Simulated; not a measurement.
# H₇NO₃Si₂: a spread of methods and bases, part 2 of 2

Gaussian basis; the settings change from run to run. Earlier steps stand in the parts before.

## Step 7: PBE/cc-pVTZ-DK

This run has coordinates scaled by 0.96, D3(BJ) dispersion, the search for lower states set to full.

File in.yaml:

```yaml
crystal:
  periodic: [false, false, false]
  atoms:
    - {symbol: O, position_ang: [-0.290186, -0.574164, 1.953137]}
    - {symbol: Si, position_ang: [0.478221, -1.356500, 0.795892]}
    - {symbol: N, position_ang: [0.779568, -0.281717, -0.406401]}
    - {symbol: Si, position_ang: [-0.282910, 0.786554, -1.079513]}
    - {symbol: O, position_ang: [0.549987, 2.113800, -1.241830]}
    - {symbol: O, position_ang: [-1.538540, 0.871392, -0.145082]}
    - {symbol: H, position_ang: [-0.807333, -1.085056, 2.518174]}
    - {symbol: H, position_ang: [-0.366090, -2.435346, 0.393968]}
    - {symbol: H, position_ang: [1.730490, -1.869627, 1.245342]}
    - {symbol: H, position_ang: [1.713710, -0.133387, -0.618500]}
    - {symbol: H, position_ang: [-0.796943, 0.415852, -2.351015]}
    - {symbol: H, position_ang: [0.210316, 2.755035, -1.806901]}
    - {symbol: H, position_ang: [-1.360610, 0.759853, 0.756936]}
basis:
  gaussian: {orbitals: cc-pVTZ-DK}
hamiltonian: {xc: {name: PBE}, dispersion: d3bj}
scf: {lower_state_search: full}
output: {forces: true}
```

Launch:

```console
$ dft run in.yaml --threads 2 --pin off --events-out ev --progress --plain --max-ram 32768MiB --backend cuda --devices 0, --max-vram 18GiB
```

Output (excerpt; [...] marks lines left out):

```text
Functional definition: PBE
  name "PBE"
  cite "Perdew, Burke & Ernzerhof, Phys. Rev. Lett. 77, 3865 (1996) doi:10.1103/PhysRevLett.77.3865"
  parent pbe
[...]
1637 factors; their error is unknown
[...]
mean field -23530.19572111 eV, -864.7187434114 hartree, gradient 2.8e-5 eV, S^2 0.000000; 0 other end points of the search recorded, 0 dependent functions left out
[...]
reference -23530.19576622 eV, -864.7187450691 hartree; 33, 33 occupied and 253, 253 virtual orbitals, 1637 factors
Total energy: -23530.51717287 eV, -864.7305565455 hartree
Relativity: scalar
Atom 0 at    -0.290186    -0.574164     1.953137 Å, force    -0.006300     2.826578     0.756211 eV/Å
Atom 1 at     0.478221    -1.356500     0.795892 Å, force     0.607865    -1.804303    -0.227049 eV/Å
Atom 2 at     0.779568    -0.281717    -0.406401 Å, force     0.294287    -0.355951    -0.459319 eV/Å
Atom 3 at    -0.282910     0.786554    -1.079513 Å, force    -0.316735    -0.767777    -1.642272 eV/Å
Atom 4 at     0.549987     2.113800    -1.241830 Å, force     2.656881     1.014013     1.171528 eV/Å
Atom 5 at    -1.538540     0.871392    -0.145082 Å, force    -3.279384     0.522261    -0.468827 eV/Å
Atom 6 at    -0.807333    -1.085056     2.518174 Å, force    -1.607979    -1.380915     1.805008 eV/Å
Atom 7 at    -0.366090    -2.435346     0.393968 Å, force    -0.849330    -1.161181    -0.409985 eV/Å
Atom 8 at     1.730490    -1.869627     1.245342 Å, force     1.305648    -0.580425     0.443223 eV/Å
Atom 9 at     1.713710    -0.133387    -0.618500 Å, force     2.314858     0.335996    -0.562285 eV/Å
Atom 10 at    -0.796943     0.415852    -2.351015 Å, force    -0.556205    -0.413191    -1.383903 eV/Å
Atom 11 at     0.210316     2.755035    -1.806901 Å, force    -0.868332     2.053995    -1.671067 eV/Å
Atom 12 at    -1.360610     0.759853     0.756936 Å, force     0.304726    -0.289101     2.648738 eV/Å
Dipole moment:     0.079133    -0.042535     0.152128 e Å
```

Run time: 7 s. Hardware: 1 × H100 (card shared with other runs) with 2 threads of AMD EPYC 7R13, shared host; peak host memory 0.84 GiB.

Largest force 3.354 eV/Å, dipole 0.85 D.

## Step 8: wB97X/ANO-RCC-VTZP

Options: unrestricted orbitals, a grid of angular degree 11.

File in.yaml:

```yaml
crystal:
  periodic: [false, false, false]
  atoms:
    - {symbol: O, position_ang: [-0.302277, -0.598087, 2.034517]}
    - {symbol: Si, position_ang: [0.498146, -1.413021, 0.829054]}
    - {symbol: N, position_ang: [0.812050, -0.293456, -0.423335]}
    - {symbol: Si, position_ang: [-0.294697, 0.819327, -1.124493]}
    - {symbol: O, position_ang: [0.572904, 2.201875, -1.293573]}
    - {symbol: O, position_ang: [-1.602646, 0.907700, -0.151127]}
    - {symbol: H, position_ang: [-0.840971, -1.130267, 2.623098]}
    - {symbol: H, position_ang: [-0.381344, -2.536819, 0.410384]}
    - {symbol: H, position_ang: [1.802594, -1.947528, 1.297231]}
    - {symbol: H, position_ang: [1.785115, -0.138945, -0.644271]}
    - {symbol: H, position_ang: [-0.830149, 0.433179, -2.448974]}
    - {symbol: H, position_ang: [0.219079, 2.869828, -1.882189]}
    - {symbol: H, position_ang: [-1.417303, 0.791513, 0.788475]}
basis:
  gaussian: {orbitals: ANO-RCC-VTZP, final_grid: {core_spheres: 5, valence_spheres: 4, degree: 11}}
magnetization: {spin_polarized: true, initial_magnetization: 0}
hamiltonian: {xc: {name: wB97X}}
output: {forces: true}
```

Same command.

Output (excerpt; [...] marks lines left out):

```text
Functional definition: wB97X
  name "wB97X"
  cite "Chai & Head-Gordon, J. Chem. Phys. 128, 084106 (2008) doi:10.1063/1.2834918"
  cite "Becke, J. Chem. Phys. 107, 8554 (1997) doi:10.1063/1.475007"
[...]
  # The coefficients of nought are those of the uniform gas.
[...]
      + exact_x_lr(omega)
[...]
      + integral(e_c_pw_opposite_spin*poly(b97_u_opposite, 1, cos1, cos2, cos3, cos4))
1982 factors; their error is unknown
546 factors; integrals over basis functions are off by at most 6.5e-6 eV
[...]
mean field -23546.91596065 eV, -865.3332008809 hartree, gradient 7.0e-5 eV, S^2 0.000000; 0 other end points of the search recorded, 0 dependent functions left out
[...]
reference -23546.91589827 eV, -865.3331985884 hartree; 33, 33 occupied and 253, 253 virtual orbitals, 1982 factors
Total energy: -23546.91589827 eV, -865.3331985884 hartree
Relativity: scalar
[...]
Atom 3 at    -0.294697     0.819327    -1.124493 Å, force     0.031896    -0.330966    -0.234506 eV/Å
Atom 4 at     0.572904     2.201875    -1.293573 Å, force    -0.029652     0.294615    -0.116089 eV/Å
Atom 5 at    -1.602646     0.907700    -0.151127 Å, force    -0.071912     0.074484     0.197886 eV/Å
Atom 6 at    -0.840971    -1.130267     2.623098 Å, force     0.055539     0.120476     0.002735 eV/Å
Atom 7 at    -0.381344    -2.536819     0.410384 Å, force     0.037411     0.056892     0.024813 eV/Å
Atom 8 at     1.802594    -1.947528     1.297231 Å, force    -0.063250     0.017778    -0.011678 eV/Å
Atom 9 at     1.785115    -0.138945    -0.644271 Å, force    -0.088720    -0.031208     0.042171 eV/Å
Atom 10 at    -0.830149     0.433179    -2.448974 Å, force     0.016821     0.060121     0.066766 eV/Å
Atom 11 at     0.219079     2.869828    -1.882189 Å, force     0.088429    -0.013124     0.080576 eV/Å
Atom 12 at    -1.417303     0.791513     0.788475 Å, force    -0.133144    -0.017727    -0.054191 eV/Å
Dipole moment:     0.092147    -0.165474     0.097438 e Å
```

Wall time 13 s (1 × H100 (card shared with other runs) with 2 threads of AMD EPYC 7R13, shared host); peak host memory 1.3 GiB.

Largest force 0.407 eV/Å, dipole 1.02 D, ⟨S²⟩ 0.000.

## Step 9: SVWN5/def2-TZVPD

Set apart from the defaults: the search for lower states set to full.

Edit in.yaml of step 8 so:

```diff
@@ -17,5 +17,5 @@
 basis:
-  gaussian: {orbitals: ANO-RCC-VTZP, final_grid: {core_spheres: 5, valence_spheres: 4, degree: 11}}
-magnetization: {spin_polarized: true, initial_magnetization: 0}
-hamiltonian: {xc: {name: wB97X}}
+  gaussian: {orbitals: def2-TZVPD}
+hamiltonian: {xc: {name: SVWN5}}
+scf: {lower_state_search: full}
 output: {forces: true}
```

Launched as before.

Output (excerpt; [...] marks lines left out):

```text
Functional definition: SVWN5
  name "SVWN5"
  cite "Dirac, Proc. Camb. Phil. Soc. 26, 376 (1930) doi:10.1017/S0305004100016108"
  cite "Slater, Phys. Rev. 81, 385 (1951) doi:10.1103/PhysRev.81.385"
  cite "Vosko, Wilk & Nusair, Can. J. Phys. 58, 1200 (1980) doi:10.1139/p80-159"
[...]
1638 factors; their error is unknown
[...]
mean field -23391.10246007 eV, -859.6071603488 hartree, gradient 1.9e-5 eV, S^2 0.000000; 0 other end points of the search recorded, 0 dependent functions left out
[...]
reference -23391.10252659 eV, -859.6071627934 hartree; 33, 33 occupied and 273, 273 virtual orbitals, 1638 factors
Total energy: -23391.10252659 eV, -859.6071627934 hartree
Atom 0 at    -0.302277    -0.598087     2.034517 Å, force     0.368251     0.418319    -0.518457 eV/Å
Atom 1 at     0.498146    -1.413021     0.829054 Å, force    -0.079791     0.242895    -0.092691 eV/Å
[...]
Atom 3 at    -0.294697     0.819327    -1.124493 Å, force     0.054055    -0.012054     0.189613 eV/Å
Atom 4 at     0.572904     2.201875    -1.293573 Å, force     0.212044    -0.572292     0.439825 eV/Å
Atom 5 at    -1.602646     0.907700    -0.151127 Å, force    -0.027379     0.049879    -0.724217 eV/Å
Atom 6 at    -0.840971    -1.130267     2.623098 Å, force    -0.410495    -0.350541     0.424650 eV/Å
Atom 7 at    -0.381344    -2.536819     0.410384 Å, force    -0.126263    -0.114570    -0.045996 eV/Å
Atom 8 at     1.802594    -1.947528     1.297231 Å, force     0.165580    -0.033576     0.038706 eV/Å
Atom 9 at     1.785115    -0.138945    -0.644271 Å, force     0.507996     0.085068    -0.112719 eV/Å
Atom 10 at    -0.830149     0.433179    -2.448974 Å, force    -0.071925    -0.035727    -0.142516 eV/Å
Atom 11 at     0.219079     2.869828    -1.882189 Å, force    -0.223787     0.487602    -0.421639 eV/Å
Atom 12 at    -1.417303     0.791513     0.788475 Å, force     0.158606    -0.158889     0.784845 eV/Å
Dipole moment:     0.090856    -0.140670     0.109214 e Å
```

Wall time 13 s (1 × H100 (card shared with other runs) with 2 threads of AMD EPYC 7R13, shared host); peak host memory 0.82 GiB.

Largest force 0.816 eV/Å, dipole 0.96 D.

## Step 10: B2PLYP/def2-TZVP

This run has charge +1, multiplicity 2, density fitting with def2-universal-jkfit, finite nuclei, high accuracy.

Edit in.yaml of step 9 so:

```diff
@@ -17,5 +17,7 @@
 basis:
-  gaussian: {orbitals: def2-TZVPD}
-hamiltonian: {xc: {name: SVWN5}}
-scf: {lower_state_search: full}
+  gaussian: {orbitals: def2-TZVP, fitting: {mean_field: def2-universal-jkfit}, nuclear_model: gaussian}
+total_charge: 1
+magnetization: {spin_polarized: true, initial_magnetization: 1}
+hamiltonian: {xc: {name: B2PLYP}}
+accuracy: high
 output: {forces: true}
```

Launch:

```console
$ dft run in.yaml --threads 2 --pin off --events-out ev --progress --plain --max-ram 32768MiB --backend cpu
```

Output (excerpt; [...] marks lines left out):

```text
Functional definition: B2PLYP
  name "B2PLYP"
  cite "Grimme, J. Chem. Phys. 124, 034108 (2006) doi:10.1063/1.2148954"
  cite "Becke, Phys. Rev. A 38, 3098 (1988) doi:10.1103/PhysRevA.38.3098"
  cite "Lee, Yang & Parr, Phys. Rev. B 37, 785 (1988) doi:10.1103/PhysRevB.37.785"
[...]
690 factors; integrals over basis functions are off by at most 8.8e-1 eV
[...]
mean field -23478.64850240 eV, -862.8244180635 hartree, gradient 5.8e-8 eV, S^2 0.758600; 2 other end points of the search recorded, 0 dependent functions left out
14 core orbitals not correlated: weight in the atoms' cores, before any rotation towards them, 1.000 or more for the frozen orbitals, at most 0.000 for the correlated occupied ones
reference -23478.64853396 eV, -862.8244192233 hartree; 19, 18 occupied and 207, 208 virtual orbitals, 690 factors
second order -36.22510290 eV of doubles, -0.00000000 eV of singles
[...]
Atom 3 at    -0.294697     0.819327    -1.124493 Å, force    -2.516409     3.418553    -1.354160 eV/Å
Atom 4 at     0.572904     2.201875    -1.293573 Å, force     0.040015    -1.156478     0.446594 eV/Å
Atom 5 at    -1.602646     0.907700    -0.151127 Å, force     0.836325    -0.495644    -0.165569 eV/Å
Atom 6 at    -0.840971    -1.130267     2.623098 Å, force    -0.284472    -0.100636     0.223713 eV/Å
Atom 7 at    -0.381344    -2.536819     0.410384 Å, force     0.147339     0.199999    -0.613952 eV/Å
Atom 8 at     1.802594    -1.947528     1.297231 Å, force    -0.142242     0.312080    -0.236908 eV/Å
Atom 9 at     1.785115    -0.138945    -0.644271 Å, force     0.677121    -0.105038    -0.467581 eV/Å
Atom 10 at    -0.830149     0.433179    -2.448974 Å, force     0.374149    -0.585030     0.124315 eV/Å
Atom 11 at     0.219079     2.869828    -1.882189 Å, force    -0.015358     0.296780    -0.171446 eV/Å
Atom 12 at    -1.417303     0.791513     0.788475 Å, force    -0.308922     0.181282     0.330776 eV/Å
Dipole moment:     0.415841    -0.624221    -0.059083 e Å
```

Wall time 83 s (2 threads of AMD EPYC 7R13, shared host); peak memory 1.1 GiB.

Largest force 4.456 eV/Å, ⟨S²⟩ 0.759.

## Step 11: All runs side by side

```csv
level,charge,multiplicity,geometry,functions,energy (eV),time
HSE06/aug-cc-pVDZ,0,1,relaxed,209,-23490.781,9.5 s
r2SCAN50/def2-mTZVPP,0,1,relaxed,185,-23501.942,6 s
CAM-B3LYP/pcseg-2,0,1,relaxed,286,-23509.042,10 s
wB97X-V/def2-TZVPP,0,3,shaken,306,-23492.078,23 s
HF/STO-3G,0,3,relaxed,45,-23137.871,0.45 s
PBE/cc-pVTZ-DK,0,1,scaled,286,-23530.517,7 s
wB97X/ANO-RCC-VTZP,0,1,relaxed,286,-23546.916,13 s
SVWN5/def2-TZVPD,0,1,relaxed,306,-23391.103,13 s
B2PLYP/def2-TZVP,1,2,relaxed,240,-23488.429,83 s
```

## Step 12: What came out

The summary covers parts 1 to 2.

```
                                         quantity                   value
                                             runs                       9
                                         quickest       HF/STO-3G, 0.45 s
                                          slowest  B2PLYP/def2-TZVP, 83 s
spread of total energies, same state and geometry                155.8 eV
                  dipole, same state and geometry          0.96 to 1.07 D
```

What this shows: Run time spans a factor of 183, from HF/STO-3G to B2PLYP/def2-TZVP. The jobs differ in tasks and options as well as level. The totals spread over 156 eV; they can't be compared across methods or bases. Some of these runs are scalar-relativistic and others not, which shifts the totals of all-electron atoms past neon by eV; core potentials, where a basis has them, take the core out of the total altogether. At the PBE0-D4/def2-TZVP geometry and in the same state, runs without warnings or point charges leave forces up to 1.30 eV/Å (HSE06/aug-cc-pVDZ), against 3.4 eV/Å where the atoms were moved. At that geometry and state the dipole changes by 11 % between the lowest and highest value.
